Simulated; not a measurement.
# SrTl: stress in a strained cell, part 2 of 2

Aim: deform SrTl (equal xy, yz and zx engineering shear strains of +2 %) and compute stress, forces and field gradients with LAPW, PAW and all-electron datasets made for the crystal.

DFT LDA; a database cell (COD). «Crystal datasets» are all-electron PAW datasets made for this crystal. The steps go on from the part before.

### Step 4. PAW with frozen cores

Input file input.yaml:

```yaml
crystal:
  lattice:
    - [4.032, 0.04032, 0.04032]
    - [0.04032, 4.032, 0.04032]
    - [0.04032, 0.04032, 4.032]
  atoms:
    - { symbol: Sr, position: [0.0, 0.0, 0.0] }
    - { symbol: Tl, position: [0.5, 0.5, 0.5] }
kpoints:
  mp_grid: { grid: [8, 8, 8] }
scf:
  occupations: { method: fermi_dirac, width: 0.05 }
hamiltonian:
  xc: lda
  pseudopotentials: { kind: paw }
output:
  forces: true
  stress: true
  eigenvalues: true
  efg: { contact_densities: true }
```

Launch:

```
$ dft run input.yaml --threads 1 --pin off --max-ram 3072MiB --backend cpu --events-out ev --progress --plain --runs-dir out
```

Standard output:

```text
Sr, Tl: output.efg is read without spin–orbit coupling, which moves field gradients at and beside such atoms by some per cent and up to a factor of two; PAW files take it under magnetization.noncollinear and magnetization.spin_orbit
Engine: dft
Pseudopotentials: kind: paw
Pseudopotential: Sr, paw, valence charge 10, recommended cutoff 420 eV (normal)
Pseudopotential: Tl, paw, valence charge 13, recommended cutoff 420 eV (normal)
Functional definition: SPW92
  exchange = slater_x
  correlation = pw_c
Crystal: 2 atoms, lattice volume = 65.529 Å³
Basis set: ecut = 420 eV, 1285 PW (Γ)
Bands: 16, of which v1, the nominal top of the filled ones, is band 12 counted from 1 (11 counted from 0)
Symmetry: 12 space group operations
Space group: R-3m (ITA 166), of the structure as read, at distance tolerance 4.0e-5 Å
k-points: 65 of 512
Non-local potential: Sr, projectors of the file, l = 0: 3, l = 1: 2, l = 2: 2
Non-local potential: Tl, projectors of the file, l = 0: 2, l = 1: 2, l = 2: 2, l = 3: 1
PAW form: soft (Blöchl's): semilocal exchange-correlation on the pseudo side does not see the compensation charge
PAW frozen core: Sr, regenerated for the run's functional, and the local potential with it (the file was generated under x = pbe(κ = 0.804, μ = 0.2195149727645171), c = pbe(β = 0.06672455060314922))
PAW frozen core: Tl, regenerated for the run's functional, and the local potential with it (the file was generated under x = pbe(κ = 0.804, μ = 0.2195149727645171), c = pbe(β = 0.06672455060314922))
PAW one-centre angular grid: Sr, 110 points (default); XC on 64 Gauss nodes
PAW one-centre angular grid: Tl, 590 points (default); XC on 64 Gauss nodes
Initial density: superposition of atomic densities (neutral atoms: chi_scale 0, normalization atom), corrected by the library's trained network
Initial wavefunctions: pseudopotential atomic-orbital guess
Functional: x = slater, c = lda
SCF iter   1: F=—  HF=-14591.942057 eV  |F-HF|=—  |Δ(HF+E_count)|=         —  Δρ=4.39e-3  dr2=5.88e-3  ethr=1.77e-3  ⟨swp⟩=9.0  Hψ=6687  notcnv=0
preconditioner: auto → Kerker (q_TF=auto, 2.291 Å⁻¹)  [metal: Δε(μ)=0.022 eV  Ē_g=13.984 eV  σ=0.050 eV  W_gap=0.11  n_scr=18 (ndim 8)  ℏωp=21.0 eV  f_vac=0.000  D(μ)=1.69/eV (n_scr^D=6)]
SCF iter   2: F=—  HF=-14591.941912 eV  |F-HF|=—  |Δ(HF+E_count)|=   1.44e-4  Δρ=2.25e-3  dr2=1.59e-3  ethr=2.56e-5  ⟨swp⟩=2.2  Hψ=2093  notcnv=0
SCF iter   3: F=—  HF=-14591.941611 eV  |F-HF|=—  |Δ(HF+E_count)|=   3.01e-4  Δρ=3.21e-4  dr2=7.74e-5  ethr=6.91e-6  ⟨swp⟩=2.7  Hψ=1568  notcnv=0
SCF iter   4: F=—  HF=-14591.941607 eV  |F-HF|=—  |Δ(HF+E_count)|=   4.37e-6  Δρ=5.81e-5  dr2=1.90e-6  ethr=3.37e-7  ⟨swp⟩=2.3  Hψ=1332  notcnv=0
SCF iter   5: F=—  HF=-14591.941607 eV  |F-HF|=—  |Δ(HF+E_count)|=   4.48e-7  Δρ=1.55e-5  dr2=1.03e-7  ethr=8.28e-9  ⟨swp⟩=2.1  Hψ=1756  notcnv=0
SCF iter   6: F=-14591.941607 eV  HF=-14591.941607 eV  |F-HF|=8.48e-10  |Δ(HF+E_count)|=   3.37e-8  Δρ=2.49e-6  dr2=2.71e-9  ethr=4.35e-10  ⟨swp⟩=6.0  Hψ=4852  notcnv=0
SCF 1 converged in 6 iterations: F = -14591.941607 eV  dr2 = 2.71e-9
SCF converged after 6 iterations
Free energy (F): -14591.941607 eV
Harris-Foulkes:  -14591.941607 eV  (|F-HF|=8.48e-10)
Internal energy: -14591.928165 eV  (E = F + TS)
E sigma→0 (E₀):  -14591.934886 eV
Entropy (-TS):   -0.013442 eV (-6.721 meV/atom)
Fermi energy:    8.720919 eV
--- Per-component energies (eV) ---
  E_band       = -106.215902
  E_kinetic    = 578.799834
  E_local      = -1605.634285  (includes V_loc(G=0)·N_el)
  E_nonlocal   = 526.987401
  E_hartree    = 508.688037
  E_xc         = -399.780085
  E_vxc        = -304.100206  (∫ρ·V_xc dr)
  E_paw        = -12465.962818  (= ΣΔE_a)
  E_vpaw       = -319.643987  (= ΣTr[D̂ρ^β])
  E_aug_tail   = 0.000031  (compensation charges beyond the density's cutoff)
  E_ewald      = -1735.178856
  E_core_change = 0.152575  (= ΣΔE_core)
  E_smearing   = -0.013442  (= −TS)
  E_closure    = -0.000000  (closes the sum)
  Σ components = -14591.941607   (vs F -14591.941607, Δ=0.00e0)
--- Forces (eV/Å), atoms counted from 1 ---
  atom   1  Sr     0.00000000     0.00000000    -0.00000000
  atom   2  Tl    -0.00000000     0.00000000    -0.00000000
  max |Σ_I F_I| component: 8.41e-30 eV/Å
--- Stress (GPa, compression-positive) ---
       -1.812393      -0.374969      -0.374969
       -0.374969      -1.812393      -0.374969
       -0.374969      -0.374969      -1.812393
  P = ⅓ Tr σ = -1.8124 GPa (-18.124 kbar)
--- PAW observables at the nuclei: V_zz in 10²¹ V/m², potentials from the cell's mean, atoms counted from 1 ---
  atom   1  Sr V_zz =    +0.340078   η = 0.0000   by run symmetry: allowed
            electrostatic potential = -5510.804968 V   contact ρ = 399276.720757 e/Å³
  atom   2  Tl V_zz =    +0.354123   η = 0.0000   by run symmetry: allowed
            electrostatic potential = -17131.960689 V   contact ρ = 15225146.819279 e/Å³
--- Band table (eV; the first three rows and the last of 65) ---
  k-point 0: bands = ["-26.9439", "-8.9220", "-8.9220", "-8.9133", "-2.6823", "-2.6823", "-2.5705", "-2.5705", "-2.5457", "0.7967", "9.9683", "9.9683", "11.5658", "11.5658", "11.6165", "12.9935"]
  k-point 1: bands = ["-26.9423", "-8.9552", "-8.9202", "-8.9137", "-2.6798", "-2.6590", "-2.5731", "-2.5705", "-2.5481", "0.9536", "9.2926", "10.0119", "11.2747", "11.2849", "11.3539", "13.7392"]
  k-point 2: bands = ["-26.9382", "-9.0394", "-8.9158", "-8.9091", "-2.6737", "-2.6036", "-2.5792", "-2.5721", "-2.5515", "1.3913", "7.7388", "10.1203", "10.7718", "10.8921", "11.9456", "13.7588"]
  k-point 64: bands = ["-26.9109", "-9.0898", "-9.0873", "-9.0873", "-2.6196", "-2.6196", "-2.6109", "-2.4291", "-2.4291", "3.9486", "7.2287", "7.3130", "7.3130", "12.9266", "13.2244", "13.2244"]
```

Run time: 3.3 s. Hardware: 1 thread of Intel Xeon 6975P-C (Granite Rapids), shared host; peak memory 0.42 GiB.

In short: pressure -1.81 GPa; no gap; Vzz Sr1 0.34 (η = 0.00), Tl2 0.35 (η = 0.00) (10²¹ V/m²).

### Step 5. Datasets made for this crystal

input.yaml: that of step 4 with these lines changed.

```diff
@@ -14,3 +14,3 @@
   xc: lda
-  pseudopotentials: { kind: paw }
+  pseudopotentials: { kind: all_electron, datasets: crystal }
 output:
```

Launch:

```
$ dft run input.yaml --threads 1 --pin off --max-ram 3072MiB --backend cpu --events-out ev --progress --plain --runs-dir out
```

Standard output:

```text
hamiltonian.pseudopotentials.datasets: crystal makes datasets for this crystal and solves the spheres of its atoms anew in each pass: cutoff 240.0 eV, the density's 960.0 eV; for an error of 0.50 meV an atom under PBE, 1.0 meV for the cell; an energy difference from a run of another recipe may be off by several times the error for the cell, under r2SCAN by more, where some 0.1 meV an atom stays at smaller errors; Sr in spheres of 1.376 Å, 10 of its electrons in bands; Tl in spheres of 1.376 Å, 13 of its electrons in bands
band count auto-derived: 18 (N_el = 23.0; filled up to band 12; 16 by the electrons, moments and atoms)
Sr, Tl: output.efg is read without spin–orbit coupling, which moves field gradients at and beside such atoms by some per cent and up to a factor of two; PAW files take it under magnetization.noncollinear and magnetization.spin_orbit
[... 2 set-up lines as earlier in the session ...]
Pseudopotential: Sr, paw, valence charge 10, recommended cutoff 240 eV (normal), Koelling and Harmon's equation, gaussian nucleus
Pseudopotential: Tl, paw, valence charge 13, recommended cutoff 240 eV (normal), Koelling and Harmon's equation, gaussian nucleus
[... 3 set-up lines as earlier in the session ...]
Crystal: 2 atoms, lattice volume = 65.529 Å³
Basis set: ecut = 240 eV, 551 PW (Γ)
Bands: 18, of which v1, the nominal top of the filled ones, is band 12 counted from 1 (11 counted from 0)
[... 2 set-up lines as earlier in the session ...]
k-points: 65 of 512
Non-local potential: Sr, projectors of the file, l = 0: 2, l = 1: 2, l = 2: 2
Non-local potential: Tl, projectors of the file, l = 0: 1, l = 1: 1, l = 2: 2
[... 1 set-up line as earlier in the session ...]
PAW one-centre angular grid: Sr, 110 points (default); XC on its mesh's 1893 points in the sphere
PAW one-centre angular grid: Tl, 590 points (default); XC on its mesh's 1811 points in the sphere
Initial density: superposition of atomic densities (neutral atoms: chi_scale 0, normalization atom)
[... 2 set-up lines as earlier in the session ...]
iter 1 solved again at ethr=1.71e-3 eV; its pass at ethr=1.00e-1 eV (dr2=3.93e-1 eV) is discarded
SCF iter   1: F=—  HF=-636899.382874 eV  |F-HF|=—  |Δ(HF+E_count)|=         —  Δρ=2.25e-2  dr2=3.69e-1  ethr=1.71e-3  ⟨swp⟩=3.0  Hψ=6993  notcnv=0
preconditioner: auto → Kerker (q_TF=auto, 2.291 Å⁻¹)  [metal: Δε(μ)=0.027 eV  Ē_g=14.713 eV  σ=0.050 eV  W_gap=0.13  n_scr=18 (ndim 8)  ℏωp=21.0 eV  f_vac=0.000  D(μ)=1.67/eV (n_scr^D=6)]
SCF iter   2: F=—  HF=-636899.299198 eV  |F-HF|=—  |Δ(HF+E_count)|=   8.37e-2  Δρ=1.29e-2  dr2=1.29e-1  ethr=1.60e-3  ⟨swp⟩=2.2  Hψ=2345  notcnv=0
iter 3 solved again at ethr=1.78e-5 eV; its pass at ethr=5.59e-4 eV (dr2=4.10e-3 eV) is discarded
SCF iter   3: F=—  HF=-636899.242927 eV  |F-HF|=—  |Δ(HF+E_count)|=   5.63e-2  Δρ=2.31e-3  dr2=4.06e-3  ethr=1.78e-5  ⟨swp⟩=2.0  Hψ=5575  notcnv=0  defer=2
SCF iter   4: F=—  HF=-636899.245483 eV  |F-HF|=—  |Δ(HF+E_count)|=   2.56e-3  Δρ=1.47e-3  dr2=1.35e-3  ethr=1.77e-5  ⟨swp⟩=3.0  Hψ=2297  notcnv=0  defer=1
SCF iter   5: F=—  HF=-636899.246339 eV  |F-HF|=—  |Δ(HF+E_count)|=   8.56e-4  Δρ=2.27e-4  dr2=6.25e-5  ethr=5.87e-6  ⟨swp⟩=3.0  Hψ=3301  notcnv=0  defer=1
SCF iter   6: F=—  HF=-636899.246362 eV  |F-HF|=—  |Δ(HF+E_count)|=   2.35e-5  Δρ=9.32e-5  dr2=1.19e-5  ethr=2.72e-7  ⟨swp⟩=3.0  Hψ=2100  notcnv=0
SCF iter   7: F=—  HF=-636899.246361 eV  |F-HF|=—  |Δ(HF+E_count)|=   1.85e-6  Δρ=4.27e-5  dr2=2.25e-6  ethr=5.18e-8  ⟨swp⟩=2.8  Hψ=2009  notcnv=0
SCF iter   8: F=—  HF=-636899.246360 eV  |F-HF|=—  |Δ(HF+E_count)|=   5.51e-7  Δρ=8.65e-6  dr2=1.19e-7  ethr=9.77e-9  ⟨swp⟩=3.0  Hψ=2106  notcnv=0
SCF iter   9: F=-636899.246360 eV  HF=-636899.246360 eV  |F-HF|=9.31e-10  |Δ(HF+E_count)|=   7.19e-8  Δρ=2.10e-6  dr2=3.54e-9  ethr=5.18e-10  ⟨swp⟩=3.0  Hψ=2419  notcnv=0
SCF 1 converged in 9 iterations: F = -636899.246360 eV  dr2 = 3.54e-9
  Residual-converged pass: ⟨swp⟩=2.8  Hψ=2003  notcnv=0  max |occ|·‖R‖ = 5.2e-6 eV (tolerance 5.3e-6 eV)  dr2=3.47e-9  dr2_onsite=1.05e-9  max |Δocc| = 5.7e-9
SCF converged after 9 iterations
Free energy (F): -636899.246360 eV
Harris-Foulkes:  -636899.246360 eV  (|F-HF|=9.31e-10)
Internal energy: -636899.232914 eV  (E = F + TS)
E sigma→0 (E₀):  -636899.239637 eV
Entropy (-TS):   -0.013446 eV (-6.723 meV/atom)
Past the cutoff: the bands carry plane waves up to 1.75 times it, of which those up to 1.5 times it add -0.000520 eV an atom, each by itself; the spheres take 0.000717 eV an atom off the energy for waves past 1.75 times it
By the cutoff:   a pressure is off by up to 0.008 GPa (1.2 times the spheres' own share and the shells' term, over an atom's volume, and 0.004 GPa: a bound that held against runs at twice the plane waves)
Past the cutoffs: a stress includes 0.0012 GPa for waves and charges beyond them, in addition to the slope of what the spheres take
In the spheres:  the bands' charges fall short by 1.9e-6 e at most (sound up to 1e-3)
Fermi energy:    11.754948 eV
--- Per-component energies (eV) ---
  The terms above E_closure are by the made datasets' own strengths, without shells solved beside the bands.
--- Forces (eV/Å), atoms counted from 1 ---
  atom   1  Sr    -0.00000000     0.00000000     0.00000000
  atom   2  Tl     0.00000000    -0.00000000     0.00000000
  max |Σ_I F_I| component: 1.26e-29 eV/Å
--- Stress (GPa, compression-positive) ---
       -1.811694      -0.374802      -0.374802
       -0.374802      -1.811694      -0.374802
       -0.374802      -0.374802      -1.811694
  P = ⅓ Tr σ = -1.8117 GPa (-18.117 kbar)
--- PAW observables at the nuclei: V_zz in 10²¹ V/m², potentials from the cell's mean, atoms counted from 1 ---
  atom   1  Sr V_zz =    +0.339149   η = 0.0000   by run symmetry: allowed
            electrostatic potential = -5506.693346 V   contact ρ = 399338.976016 e/Å³
  atom   2  Tl V_zz =    +0.236430   η = 0.0000   by run symmetry: allowed
            electrostatic potential = -17125.488073 V   contact ρ = 15214645.709828 e/Å³
--- Band table (eV; the first three rows and the last of 65) ---
  k-point 0: bands = ["-23.9066", "-5.8863", "-5.8863", "-5.8776", "0.3568", "0.3568", "0.4696", "0.4696", "0.4935", "3.8322", "13.0025", "13.0025", "14.5992", "14.5992", "14.6494", "16.0300"]
  k-point 1: bands = ["-23.9050", "-5.9195", "-5.8845", "-5.8780", "0.3594", "0.3802", "0.4670", "0.4696", "0.4911", "3.9891", "12.3269", "13.0461", "14.3082", "14.3191", "14.3872", "16.7731"]
  k-point 2: bands = ["-23.9009", "-6.0038", "-5.8801", "-5.8734", "0.3655", "0.4358", "0.4609", "0.4677", "0.4879", "4.4270", "10.7732", "13.1543", "13.8054", "13.9255", "14.9798", "16.7924"]
  k-point 64: bands = ["-23.8736", "-6.0542", "-6.0517", "-6.0517", "0.4204", "0.4204", "0.4282", "0.6104", "0.6104", "6.9853", "10.2623", "10.3468", "10.3468", "15.9610", "16.2588", "16.2588"]
```

Wall time 7.8 s (1 thread of Intel Xeon 6975P-C (Granite Rapids), shared host); peak memory 0.48 GiB.

Read from it: pressure -1.81 GPa; no gap; Vzz Sr1 0.34 (η = 0.00), Tl2 0.24 (η = 0.00) (10²¹ V/m²).

### Step 6. Side by side

Stress (GPa, compression positive):

```tsv
method	xx	yy	zz	yz	xz	xy
LAPW	-1.81	-1.81	-1.81	-0.37	-0.37	-0.37
PAW	-1.81	-1.81	-1.81	-0.37	-0.37	-0.37
crystal datasets	-1.81	-1.81	-1.81	-0.37	-0.37	-0.37
```

```
          method  pressure (GPa)  Vzz Sr1 (10²¹ V/m²)  Vzz Tl2 (10²¹ V/m²)  SCF cycles, all passes
            LAPW           -1.81                    –                    –                       9
             PAW           -1.81                 0.34                 0.35                       6
crystal datasets           -1.81                 0.34                 0.24                       9
```

### Step 7. Results

This closing draws on all 2 parts.

| quantity | value |
| --- | --- |
| pressure | LAPW -1.81, PAW -1.81, crystal datasets -1.81 GPa |
| largest shear or deviatoric stress (LAPW) | 0.37 GPa |

In words: The largest part of the stress beyond the pressure is 0.37 GPa in size; the atoms are carried along and not relaxed. No run of the undeformed cell stands beside it, so the pressure holds what the given cell had before the change. PAW: stress within 0.01 GPa of LAPW. Crystal datasets: stress within 0.01 GPa of LAPW. Spin-orbit coupling is left out, though the cell holds Tl; in elements this heavy it can shift bands and gaps by tenths of an eV.
